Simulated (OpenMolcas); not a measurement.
# Re²⁺ among point charges: CASSCF and CASPT2 levels and susceptibility, part 2 of 2

How does a field of 4 point charges split the states of Re²⁺, and what χT follows?

OpenMolcas 26.06; ANO-RCC-VDZP, DKH2, active space 5 electrons in 5 orbitals (5d), orbitals: per spin and parity. Surroundings: 4 point charges of -2.5 e arranged as a square (D4h), 2.26 Å from the ion. Earlier steps stand in the parts before.

## 7. CASPT2: IPEA 0.25, imaginary shift 0.1 (closed shells correlated: 5s 5p)

Input file a.inp:

```
>>> COPY JOB001 $Project.JobIph
&CASPT2
Multistate=1 1
Frozen=14 16
IPEA=0.25
Imaginary=0.1
MaxIter=60
WThr=0.0 0.3 0.05
PrWF=0.5
NoMix
>>> COPY JOB002 $Project.JobIph
&CASPT2
Multistate=24 1 2 3 4 5 6 7 8 9 10 11 12 13 14 15 16 17 18 19 20 21 22
23 24
NoMult
Frozen=14 16
IPEA=0.25
Imaginary=0.1
MaxIter=60
WThr=0.0 0.3 0.05
PrWF=0.5
NoMix
>>> COPY JOB003 $Project.JobIph
&CASPT2
Multistate=75 1 2 3 4 5 6 7 8 9 10 11 12 13 14 15 16 17 18 19 20 21 22
23 24 25 26 27 28 29 30 31 32 33 34 35 36 37 38 39 40 41 42 43 44 45 46
47 48 49 50 51 52 53 54 55 56 57 58 59 60 61 62 63 64 65 66 67 68 69 70
71 72 73 74 75
NoMult
Frozen=14 16
IPEA=0.25
Imaginary=0.1
MaxIter=60
WThr=0.0 0.3 0.05
PrWF=0.5
NoMix
```

Output:

```text
Orbital specifications:
      -----------------------

      Symmetry species                           1   2
                                                ag  au
      Frozen orbitals                           14  16
      Inactive orbitals                          1   3
      Active orbitals                            5   0
      Secondary orbitals                        16  13
      Deleted orbitals                           0   0
      Number of basis functions                 36  32
Type of calculation                        SS-CASPT2
      Fock operator                              state-specific
      IPEA shift                                 0.25
      Real shift                                 0.00
      Imaginary shift                            0.10
      The input orbitals will be transformed to quasi-canonical
Reference energy:      -16680.6109455881
      E2 (Non-variational):      -0.2129200237
      Shift correction:          -0.0001063038
      E2 (Variational):          -0.2130263276
      Total energy:          -16680.8239719156
      Residual norm:              0.0000008824
      Reference weight:           0.96021
      Contributions to the CASPT2 correlation energy
      Active & Virtual Only:         -0.0328703715
      One Inactive Excited:          -0.1011851929
      Two Inactive Excited:          -0.0788644593
::    CASPT2 Root  1     Total energy: -16680.82397192
Orbital specifications:
      -----------------------

      Symmetry species                           1   2
                                                ag  au
      Frozen orbitals                           14  16
      Inactive orbitals                          1   3
      Active orbitals                            5   0
      Secondary orbitals                        16  13
      Deleted orbitals                           0   0
      Number of basis functions                 36  32
Type of calculation                        SS-CASPT2
      Fock operator                              state-specific
      IPEA shift                                 0.25
      Real shift                                 0.00
      Imaginary shift                            0.10
      The input orbitals will be transformed to quasi-canonical
Reference energy:      -16680.6887055959
      E2 (Non-variational):      -0.2453990198
      Shift correction:          -0.0002958250
      E2 (Variational):          -0.2456948447
      Total energy:          -16680.9344004406
      Residual norm:              0.0000001503
      Reference weight:           0.93991
      Contributions to the CASPT2 correlation energy
      Active & Virtual Only:         -0.0600527593
      One Inactive Excited:          -0.0986910708
      Two Inactive Excited:          -0.0866551897
Reference energy:      -16680.6442380378
      E2 (Non-variational):      -0.2384539259
      Shift correction:          -0.0002569528
      E2 (Variational):          -0.2387108788
      Total energy:          -16680.8829489166
      Residual norm:              0.0000000555
      Reference weight:           0.94379
      Contributions to the CASPT2 correlation energy
      Active & Virtual Only:         -0.0551174577
      One Inactive Excited:          -0.0981085831
      Two Inactive Excited:          -0.0852278852
::    CASPT2 Root  1     Total energy: -16680.93440044
::    CASPT2 Root  2     Total energy: -16680.88294892
::    CASPT2 Root  3     Total energy: -16680.84792678
::    CASPT2 Root  4     Total energy: -16680.84792680
::    CASPT2 Root  5     Total energy: -16680.82625265
::    CASPT2 Root  6     Total energy: -16680.82625262
::    CASPT2 Root  7     Total energy: -16680.79034522
::    CASPT2 Root  8     Total energy: -16680.78901851
::    CASPT2 Root  9     Total energy: -16680.78901849
::    CASPT2 Root 10     Total energy: -16680.76144435
::    CASPT2 Root 11     Total energy: -16680.74312349
::    CASPT2 Root 12     Total energy: -16680.72160918
::    CASPT2 Root 13     Total energy: -16680.72160683
::    CASPT2 Root 14     Total energy: -16680.71841189
::    CASPT2 Root 15     Total energy: -16680.69027444
::    CASPT2 Root 16     Total energy: -16680.66128728
::    CASPT2 Root 17     Total energy: -16680.62987762
::    CASPT2 Root 18     Total energy: -16680.62987760
::    CASPT2 Root 19     Total energy: -16680.60364865
::    CASPT2 Root 20     Total energy: -16680.60364869
::    CASPT2 Root 21     Total energy: -16680.55615556
::    CASPT2 Root 22     Total energy: -16680.55615554
::    CASPT2 Root 23     Total energy: -16680.50080501
::    CASPT2 Root 24     Total energy: -16680.43245330
Orbital specifications:
      -----------------------

      Symmetry species                           1   2
                                                ag  au
      Frozen orbitals                           14  16
      Inactive orbitals                          1   3
      Active orbitals                            5   0
      Secondary orbitals                        16  13
      Deleted orbitals                           0   0
      Number of basis functions                 36  32
Type of calculation                        SS-CASPT2
      Fock operator                              state-specific
      IPEA shift                                 0.25
      Real shift                                 0.00
      Imaginary shift                            0.10
      The input orbitals will be transformed to quasi-canonical
Reference energy:      -16680.6360730853
      E2 (Non-variational):      -0.2522151632
      Shift correction:          -0.0003330083
      E2 (Variational):          -0.2525481715
      Total energy:          -16680.8886212568
      Residual norm:              0.0000008735
      Reference weight:           0.93686
      Contributions to the CASPT2 correlation energy
      Active & Virtual Only:         -0.0661863886
      One Inactive Excited:          -0.0969872996
      Two Inactive Excited:          -0.0890414750
Reference energy:      -16680.6360730851
      E2 (Non-variational):      -0.2522151475
      Shift correction:          -0.0003330079
      E2 (Variational):          -0.2525481553
      Total energy:          -16680.8886212405
      Residual norm:              0.0000008735
      Reference weight:           0.93686
      Contributions to the CASPT2 correlation energy
      Active & Virtual Only:         -0.0661863726
      One Inactive Excited:          -0.0969872999
      Two Inactive Excited:          -0.0890414750
::    CASPT2 Root  1     Total energy: -16680.88862126
::    CASPT2 Root  2     Total energy: -16680.88862124
::    CASPT2 Root  3     Total energy: -16680.87751122
::    CASPT2 Root  4     Total energy: -16680.87509332
::    CASPT2 Root  5     Total energy: -16680.87427164
::    CASPT2 Root  6     Total energy: -16680.83710041
::    CASPT2 Root  7     Total energy: -16680.84874774
::    CASPT2 Root  8     Total energy: -16680.82816310
::    CASPT2 Root  9     Total energy: -16680.82816310
::    CASPT2 Root 10     Total energy: -16680.82087832
::    CASPT2 Root 11     Total energy: -16680.81648398
::    CASPT2 Root 12     Total energy: -16680.81422452
::    CASPT2 Root 13     Total energy: -16680.80750372
::    CASPT2 Root 14     Total energy: -16680.80750372
::    CASPT2 Root 15     Total energy: -16680.79012922
::    CASPT2 Root 16     Total energy: -16680.79012923
::    CASPT2 Root 17     Total energy: -16680.79229988
::    CASPT2 Root 18     Total energy: -16680.77560644
::    CASPT2 Root 19     Total energy: -16680.77560643
::    CASPT2 Root 20     Total energy: -16680.75789660
::    CASPT2 Root 21     Total energy: -16680.75789658
::    CASPT2 Root 22     Total energy: -16680.76035539
::    CASPT2 Root 23     Total energy: -16680.76035538
::    CASPT2 Root 24     Total energy: -16680.73668724
::    CASPT2 Root 25     Total energy: -16680.73341321
::    CASPT2 Root 26     Total energy: -16680.73308236
::    CASPT2 Root 27     Total energy: -16680.72774050
::    CASPT2 Root 28     Total energy: -16680.72774049
::    CASPT2 Root 29     Total energy: -16680.71488709
::    CASPT2 Root 30     Total energy: -16680.71554304
```

This run: 7.3 s of run time, 1 thread, shared host.

SS-CASPT2: lowest energy less the reference's lowest, -0.2457 hartree; reference weights 0.932 to 0.960.

States without spin-orbit coupling:

```
  state  degeneracy  E (cm-1)  free-ion L (%)
    4B1           1         0          F (47)
     2E           2     10047          G (34)
    4B2           1     11292          F (47)
doublet           1     12486          G (41)
doublet           1     13016          G (48)
    2A2           1     13197          G (48)
doublet           1     18799          D (38)
     4E           2     18979          D (30)
doublet           1     21355          G (42)
     2E           2     23316          F (47)
     4E           2     23736          F (49)
    6A1           1     24236         S (100)
    2A2           1     24915          G (36)
doublet           1     25880          H (42)
doublet           1     26376          G (44)
     2E           2     27851          H (30)
doublet           1     31187          H (35)
    4A2           1     31616          G (60)
     2E           2     31664          H (37)
quartet           2     31908          F (65)
     2E           2     34851          G (38)
    4A1           1     37959          D (82)
     2E           2     38198          G (42)
     2E           2     38738          H (28)
```

With spin-orbit coupling:

```csv
E (cm-1),Degeneracy,Label,2S+1,g
0,2,E1/2,4,0.11 0.11 3.52
640,2,E3/2,4,0.80 3.82 3.82
8850,2,,2,0.02 2.90 2.90
10530,2,E1/2,2,0.01 1.06 1.06
11650,2,,2,0.14 0.14 0.72
12530,2,E1/2,2,1.06 1.06 3.93
13610,2,E1/2,2,0.89 0.89 1.56
14830,2,E1/2,4,0.20 0.20 2.71
16330,2,E3/2,2,1.33 1.88 1.88
18170,2,E3/2,2,1.54 1.99 1.99
18390,2,E1/2,4,1.89 1.89 3.60
19200,2,E1/2,4,0.25 1.90 1.90
20060,2,E3/2,4,0.04 3.00 3.00
21460,2,E3/2,4,1.90 1.90 2.01
21700,2,E1/2,2,0.70 0.70 3.17
22970,2,E3/2,4,0.38 0.76 0.76
23400,2,E1/2,2,1.37 1.37 1.82
24020,2,E1/2,4,0.84 0.84 3.80
24050,2,E3/2,6,1.41 1.41 6.25
25190,2,E1/2,2,0.61 0.61 3.09
25830,2,E1/2,2,2.01 2.22 2.22
26460,2,E3/2,6,0.45 0.45 3.53
27080,2,E3/2,4,0.52 0.52 1.20
27140,2,E1/2,2,0.59 0.59 0.62
```

Powder χT (cm³ K/mol): 0.39 at 2 K, 0.40 at 5 K, 0.40 at 10 K, 0.42 at 20 K, 0.47 at 50 K, 0.55 at 100 K, 0.63 at 150 K, 0.71 at 200 K, 0.79 at 250 K, 0.86 at 300 K.

## 8. The methods side by side

A. CASSCF
B. SS-CASPT2, IPEA 0.25, imaginary shift 0.1 (closed shells correlated: 5s 5p)

| method | ground state | first state of that spin (cm-1) | first gap with spin-orbit (cm-1) | χT at 300 K |
| --- | --- | --- | --- | --- |
| A | 4B1 | 4B2 9760 | 829.5 | 0.74 |
| B | 4B1 | 4B2 11290 | 644.7 | 0.86 |

## 9. Outcome

This closing draws on all 2 parts.

```
                                            quantity                                                                        value
                                              method  SS-CASPT2, IPEA 0.25, imaginary shift 0.1 (closed shells correlated: 5s 5p)
                              spin-free ground state                                              4B1, 1-fold in its orbital part
first state of the same spin within the active space                                                            4B2 at 11300 cm⁻¹
                                        lowest level                                            2-fold E1/2, g = 0.11, 0.11, 3.52
                                          next level                                                                   644.7 cm⁻¹
                                         χT at 300 K                                                               0.86 cm³ K/mol
                           effective moment at 300 K                                                                      2.62 μB
```

Cost by method:

```csv
method,time of its own steps,time with the reference
A. CASSCF,18 s,18 s
"B. SS-CASPT2, IPEA 0.25, imaginary shift 0.1, +5s 5p",7.3 s,25 s
```

Times are of one thread on a shared host.

**Reading.** The spin-free ground state (4B1) comes to 47 % from free-ion F terms and has less than the highest spin computed. χT at 300 K is 0.86, against 1.88 cm³ K/mol for the spin alone, so spin-orbit coupling lowers it. The field of point charges can differ much from that of real complexes. With metal d orbitals alone active, the gaps between spin states are rough; where two lie within a few thousand cm-1, their order is open. This is an electrostatic model: the charges have no orbitals.

Cost: of two timed runs behind this, the shorter took 7.3 s of wall time and the longer 18 s, on one thread (processor not recorded).
